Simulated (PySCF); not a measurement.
**TlF at other levels of theory**

Starting from one script, swap the method and compare what comes out for TlF.

Program: PySCF 2.14.0. Level of theory: each script names its method and basis. These are calculated values, not measurements.

1 further run of the same task is left out (for a known fault of the program).

### Step 1. The starting structure

TlF: 2 atoms, charge 0, spin multiplicity 1.

Bond lengths: Tl1–F2 2.352 Å.

### Step 2. The base run

Input file input.py:

```python
from pyscf import gto, dft

mol = gto.M(
    atom='Tl 0 0 0; F 0 0 2.352',
    basis='jorge-dzp-dkh',
    charge=0,
    spin=0,
    verbose=4,
)
mf = dft.RKS(mol, xc='blyp')
mf = mf.sfx2c1e()
mf.kernel()
g = mf.nuc_grad_method()
g.grid_response = True
g.kernel()
mf.dip_moment()
print('orbital energies (hartree):', mf.mo_energy[..., max(0, mol.nelec[1]-3):mol.nelec[0]+3].round(4))
```

The run is started by

```
$ OMP_NUM_THREADS=1 python input.py
```

Standard output:

```text
PySCF version 2.14.0

[INPUT] verbose = 4
[INPUT] num. atoms = 2
[INPUT] num. electrons = 90
[INPUT] charge = 0
[INPUT] spin (= nelec alpha-beta = 2S) = 0
[INPUT] symmetry False subgroup None
[INPUT] Mole.unit = angstrom
[INPUT] Symbol           X                Y                Z      unit          X                Y                Z       unit  Magmom
[INPUT]  1 Tl     0.000000000000   0.000000000000   0.000000000000 AA    0.000000000000   0.000000000000   0.000000000000 Bohr   0.0
[INPUT]  2 F      0.000000000000   0.000000000000   2.352000000000 AA    0.000000000000   0.000000000000   4.444635844977 Bohr   0.0

nuclear repulsion = 164.017936547908
number of shells = 28
number of NR pGTOs = 174
number of NR cGTOs = 78
basis = jorge-dzp-dkh
ecp = {}

******** <class 'pyscf.x2c.sfx2c1e.sfX2C1eRKS'> ********
method = sfX2C1eRKS
initial guess = minao
damping factor = 0
level_shift factor = 0
DIIS = <class 'pyscf.scf.diis.CDIIS'>
diis_start_cycle = 1
diis_space = 8
diis_damp = 0
SCF conv_tol = 1e-09
SCF conv_tol_grad = None
SCF max_cycles = 50
direct_scf = True
direct_scf_tol = 1e-13
XC library pyscf.dft.libxc version 7.0.0
    S. Lehtola, C. Steigemann, M. J.T. Oliveira, and M. A.L. Marques.,  SoftwareX 7, 1–5 (2018)
XC functionals = blyp
    A. D. Becke.,  Phys. Rev. A 38, 3098 (1988)
    C. Lee, W. Yang, and R. G. Parr.,  Phys. Rev. B 37, 785 (1988)
    B. Miehlich, A. Savin, H. Stoll, and H. Preuss.,  Chem. Phys. Lett. 157, 200 (1989)
radial grids:
    Treutler-Ahlrichs [JCP 102, 346 (1995); DOI:10.1063/1.469408] (M4) radial grids

becke partition: Becke, JCP 88, 2547 (1988); DOI:10.1063/1.454033
pruning grids: <function nwchem_prune>
grids dens level: 3
symmetrized grids: False
atomic radii adjust function: <function treutler_atomic_radii_adjust>
small_rho_cutoff = 0

******** <class 'pyscf.x2c.sfx2c1e.SpinFreeX2CHelper'> ********
approx = 1e
xuncontract = 1
Set gradient conv threshold to 3.16228e-05
Initial guess from minao.
tot grids = 37192
init E= -20306.9455969965
  HOMO = -0.433714361176098  LUMO = -0.178171780510308  gap/eV = 6.95367
cycle= 1 E= -20322.6288441802  delta_E= -15.7  |g|= 1.92  |ddm|= 1.81
  HOMO = -0.0461421114222906  LUMO = 0.0846585924235725  gap/eV = 3.55927
cycle= 2 E= -20312.9774975297  delta_E= 9.65  |g|= 3.62  |ddm|= 4.37
  HOMO = -0.259815424941923  LUMO = -0.0318636877698689  gap/eV = 6.20288
cycle= 3 E= -20321.9651987817  delta_E= -8.99  |g|= 1.98  |ddm|= 5.04
  HOMO = -0.280299713884848  LUMO = -0.0487919286756493  gap/eV = 6.29965
cycle= 4 E= -20322.5802558492  delta_E= -0.615  |g|= 0.994  |ddm|= 1.21
  HOMO = -0.236914207484183  LUMO = -0.0791723069145588  gap/eV = 4.29238
cycle= 5 E= -20322.809457271  delta_E= -0.229  |g|= 0.318  |ddm|= 0.83
  HOMO = -0.222007628167072  LUMO = -0.0817543319542484  gap/eV = 3.81649
cycle= 6 E= -20322.8227215619  delta_E= -0.0133  |g|= 0.165  |ddm|= 0.24
  HOMO = -0.232096475767466  LUMO = -0.0793344923136573  gap/eV = 4.15687
cycle= 7 E= -20322.8179268935  delta_E= 0.00479  |g|= 0.199  |ddm|= 0.107
  HOMO = -0.230104512242818  LUMO = -0.0803267743822987  gap/eV = 4.07566
cycle= 8 E= -20322.8201898122  delta_E= -0.00226  |g|= 0.176  |ddm|= 0.0303
  HOMO = -0.209296072159033  LUMO = -0.080205619906373  gap/eV = 3.51273
cycle= 9 E= -20322.8276330485  delta_E= -0.00744  |g|= 0.0196  |ddm|= 0.142
  HOMO = -0.207448329943435  LUMO = -0.0811219082596951  gap/eV = 3.43752
cycle= 10 E= -20322.8277681874  delta_E= -0.000135  |g|= 0.00185  |ddm|= 0.0368
  HOMO = -0.207874601472094  LUMO = -0.081362630732534  gap/eV = 3.44257
cycle= 11 E= -20322.827769385  delta_E= -1.2e-06  |g|= 0.000475  |ddm|= 0.00632
  HOMO = -0.207831606892106  LUMO = -0.0813476683936409  gap/eV = 3.44180
cycle= 12 E= -20322.82776943  delta_E= -4.5e-08  |g|= 2.61e-05  |ddm|= 0.000826
  HOMO = -0.207831099527831  LUMO = -0.0813458646160801  gap/eV = 3.44184
cycle= 13 E= -20322.8277694301  delta_E= -8.37e-11  |g|= 3.86e-06  |ddm|= 3.38e-05
  HOMO = -0.207828961253584  LUMO = -0.0813456813034465  gap/eV = 3.44179
Extra cycle  E= -20322.8277694301  delta_E= 1.09e-11  |g|= 1.53e-05  |ddm|= 1.65e-05
converged SCF energy = -20322.8277694301

******** <class 'pyscf.grad.rks.Gradients'> for <class 'pyscf.x2c.sfx2c1e.sfX2C1eRKS'> ********
unit = Eh/Bohr
grid_response = True
--------------- sfX2C1eRKS gradients ---------------
         x                y                z
0 Tl    -0.0000000000    -0.0000000000    -0.0492360137
1 F     0.0000000000     0.0000000000     0.0492360137
----------------------------------------------
Dipole moment(X, Y, Z, Debye): -0.00000, -0.00000, -4.89438
orbital energies (hartree): [-0.2127 -0.2078 -0.2078 -0.0813 -0.0813 -0.0248]
```

It took 13 s on 1 thread of Intel Xeon Platinum 8488C, shared host; peak memory 0.39 GiB.

Base result: E(SCF) = -20322.827769 Eh, 13 cycles, μ = 4.89 D, gradient on the second atom 0.0492 Eh/bohr.

The bond length is a typed value, not an optimised one.

### Step 3. Olyp

Edit 1 changes functional: blyp → olyp.

input.py, as its differences from that of step 2:

```diff
@@ -9,3 +9,3 @@
 )
-mf = dft.RKS(mol, xc='blyp')
+mf = dft.RKS(mol, xc='olyp')
 mf = mf.sfx2c1e()
```

The run is started by

```
$ OMP_NUM_THREADS=1 python input.py
```

Standard output:

```text
[... 36 set-up lines left out, the same as in an earlier log ...]
XC functionals = olyp
    N. C. Handy and A. J. Cohen.,  Mol. Phys. 99, 403 (2001)
[... 18 set-up lines left out, the same as in an earlier log ...]
init E= -20312.7234408456
  HOMO = -0.43609324574834  LUMO = -0.17164416290989  gap/eV = 7.19603
cycle= 1 E= -20328.4398901275  delta_E= -15.7  |g|= 2.11  |ddm|= 2.01
  HOMO = -0.0405049257782926  LUMO = 0.0788510008821692  gap/eV = 3.24784
cycle= 2 E= -20318.7048225646  delta_E= 9.74  |g|= 3.58  |ddm|= 4.65
  HOMO = -0.268586542393831  LUMO = -0.0435322368312185  gap/eV = 6.12404
cycle= 3 E= -20327.5786046365  delta_E= -8.87  |g|= 2.19  |ddm|= 5.54
  HOMO = -0.286405275927314  LUMO = -0.0523860219921735  gap/eV = 6.36799
cycle= 4 E= -20328.3464090915  delta_E= -0.768  |g|= 1.14  |ddm|= 1.44
  HOMO = -0.248463616842213  LUMO = -0.0739830936320085  gap/eV = 4.74786
cycle= 5 E= -20328.6265363855  delta_E= -0.28  |g|= 0.42  |ddm|= 0.833
  HOMO = -0.220233992042602  LUMO = -0.0788151740741704  gap/eV = 3.84820
cycle= 6 E= -20328.6597221323  delta_E= -0.0332  |g|= 0.183  |ddm|= 0.397
  HOMO = -0.230134449620913  LUMO = -0.0760001032178281  gap/eV = 4.19421
cycle= 7 E= -20328.6567246384  delta_E= 0.003  |g|= 0.189  |ddm|= 0.108
  HOMO = -0.219944091091804  LUMO = -0.077552670150222  gap/eV = 3.87467
cycle= 8 E= -20328.6624099908  delta_E= -0.00569  |g|= 0.118  |ddm|= 0.0777
  HOMO = -0.204623482822545  LUMO = -0.076528379232107  gap/eV = 3.48565
cycle= 9 E= -20328.665806781  delta_E= -0.0034  |g|= 0.0108  |ddm|= 0.105
  HOMO = -0.203998007616612  LUMO = -0.0766848062982994  gap/eV = 3.46437
cycle= 10 E= -20328.6658315531  delta_E= -2.48e-05  |g|= 0.00254  |ddm|= 0.00965
  HOMO = -0.203731506980885  LUMO = -0.0767120919178101  gap/eV = 3.45637
cycle= 11 E= -20328.6658334193  delta_E= -1.87e-06  |g|= 0.000269  |ddm|= 0.00324
  HOMO = -0.203711101631254  LUMO = -0.0767143652212446  gap/eV = 3.45576
cycle= 12 E= -20328.665833435  delta_E= -1.58e-08  |g|= 9.05e-06  |ddm|= 0.000267
  HOMO = -0.203709465125945  LUMO = -0.0767140109866783  gap/eV = 3.45572
cycle= 13 E= -20328.665833435  delta_E= -3.64e-12  |g|= 4.23e-06  |ddm|= 1.04e-05
  HOMO = -0.203711980532369  LUMO = -0.0767139556387958  gap/eV = 3.45579
Extra cycle  E= -20328.665833435  delta_E= 6.18e-11  |g|= 1.77e-05  |ddm|= 2e-05
converged SCF energy = -20328.665833435

******** <class 'pyscf.grad.rks.Gradients'> for <class 'pyscf.x2c.sfx2c1e.sfX2C1eRKS'> ********
unit = Eh/Bohr
grid_response = True
--------------- sfX2C1eRKS gradients ---------------
         x                y                z
0 Tl    -0.0000000000    -0.0000000000    -0.0474751738
1 F     0.0000000000     0.0000000000     0.0474751738
----------------------------------------------
Dipole moment(X, Y, Z, Debye): -0.00000, -0.00000, -5.05395
orbital energies (hartree): [-0.2094 -0.2037 -0.2037 -0.0767 -0.0767 -0.0228]
```

Wall time 13 s (1 thread of Intel Xeon Platinum 8488C, shared host); peak memory 0.39 GiB.

Outcome: E(SCF) = -20328.665833 Eh, 13 cycles, μ = 5.05 D, gradient on the second atom 0.0475 Eh/bohr.

### Step 4. Scan

Edit 2 changes functional: blyp → scan.

input.py, as its differences from that of step 2:

```diff
@@ -9,3 +9,3 @@
 )
-mf = dft.RKS(mol, xc='blyp')
+mf = dft.RKS(mol, xc='scan')
 mf = mf.sfx2c1e()
```

The run is started by

```
$ OMP_NUM_THREADS=1 python input.py
```

Standard output:

```text
[... 36 set-up lines left out, the same as in an earlier log ...]
XC functionals = scan
    J. Sun, A. Ruzsinszky, and J. P. Perdew.,  Phys. Rev. Lett. 115, 036402 (2015)
    J. Sun, A. Ruzsinszky, and J. P. Perdew.,  Phys. Rev. Lett. 115, 036402 (2015)
[... 16 set-up lines left out, the same as in an earlier log ...]
init E= -20306.6404623628
  HOMO = -0.462986578909824  LUMO = -0.188154548016649  gap/eV = 7.47856
cycle= 1 E= -20322.4488815552  delta_E= -15.8  |g|= 1.92  |ddm|= 1.87
  HOMO = -0.0389810546489704  LUMO = 0.109856536135702  gap/eV = 4.05008
cycle= 2 E= -20313.4716718775  delta_E= 8.98  |g|= 3.86  |ddm|= 4.01
  HOMO = -0.255387765209188  LUMO = -0.00987153780409158  gap/eV = 6.68084
cycle= 3 E= -20322.0429515156  delta_E= -8.57  |g|=  1.7  |ddm|= 4.46
  HOMO = -0.286290609184947  LUMO = -0.0393930952444646  gap/eV = 6.71842
cycle= 4 E= -20322.5446119539  delta_E= -0.502  |g|= 0.59  |ddm|= 1.21
  HOMO = -0.227038830832416  LUMO = -0.0729827639051716  gap/eV = 4.19208
cycle= 5 E= -20322.6440849223  delta_E= -0.0995  |g|= 0.11  |ddm|= 0.775
  HOMO = -0.224726163392978  LUMO = -0.0738787815632139  gap/eV = 4.10477
cycle= 6 E= -20322.6447722017  delta_E= -0.000687  |g|= 0.0463  |ddm|= 0.0565
  HOMO = -0.225280357205899  LUMO = -0.0742620337812225  gap/eV = 4.10942
cycle= 7 E= -20322.6448673283  delta_E= -9.51e-05  |g|= 0.0392  |ddm|= 0.0354
  HOMO = -0.224730481697188  LUMO = -0.0752070306025504  gap/eV = 4.06874
cycle= 8 E= -20322.6450353251  delta_E= -0.000168  |g|= 0.0278  |ddm|= 0.0133
  HOMO = -0.22262539140176  LUMO = -0.0754427081234123  gap/eV = 4.00504
cycle= 9 E= -20322.6451904642  delta_E= -0.000155  |g|= 0.0131  |ddm|= 0.0178
  HOMO = -0.220828499263817  LUMO = -0.0753741906097099  gap/eV = 3.95801
cycle= 10 E= -20322.6452300388  delta_E= -3.96e-05  |g|= 0.000672  |ddm|= 0.011
  HOMO = -0.220706305240039  LUMO = -0.0753577437217456  gap/eV = 3.95514
cycle= 11 E= -20322.6452301895  delta_E= -1.51e-07  |g|= 5.35e-05  |ddm|= 0.00118
  HOMO = -0.220698357907657  LUMO = -0.0753535434098781  gap/eV = 3.95503
cycle= 12 E= -20322.6452301901  delta_E= -6.11e-10  |g|= 4.3e-06  |ddm|= 6.21e-05
  HOMO = -0.22069780737339  LUMO = -0.0753537199181404  gap/eV = 3.95501
Extra cycle  E= -20322.6452301901  delta_E= 1.46e-11  |g|= 4.78e-06  |ddm|= 1.15e-05
converged SCF energy = -20322.6452301901

******** <class 'pyscf.grad.rks.Gradients'> for <class 'pyscf.x2c.sfx2c1e.sfX2C1eRKS'> ********
unit = Eh/Bohr
grid_response = True
--------------- sfX2C1eRKS gradients ---------------
         x                y                z
0 Tl    -0.0000000000    -0.0000000000    -0.0572845847
1 F     0.0000000000     0.0000000000     0.0572845847
----------------------------------------------
Dipole moment(X, Y, Z, Debye): -0.00000, -0.00000, -5.30887
orbital energies (hartree): [-0.2255 -0.2207 -0.2207 -0.0754 -0.0754 -0.0112]
```

Wall time 17 s (1 thread of Intel Xeon Platinum 8488C, shared host); peak memory 0.4 GiB.

Result: E(SCF) = -20322.645230 Eh, 12 cycles, μ = 5.31 D, gradient on the second atom 0.0573 Eh/bohr.

### Step 5. All runs together

| run | E(SCF) (hartree) | from base (eV) | cycles | gap (eV) | SCF dipole (D) |
| --- | --- | --- | --- | --- | --- |
| base | -20322.827769 | 0 | 13 | 3.44 | 4.89 |
| olyp | -20328.665833 | not comparable | 13 | 3.46 | 5.05 |
| scan | -20322.645230 | not comparable | 12 | 3.95 | 5.31 |

Wall time on 1 thread of Intel Xeon Platinum 8488C, shared host, start-up included: base 13 s; olyp 13 s; scan 17 s.

In words: A lower total energy from another functional means nothing by itself.
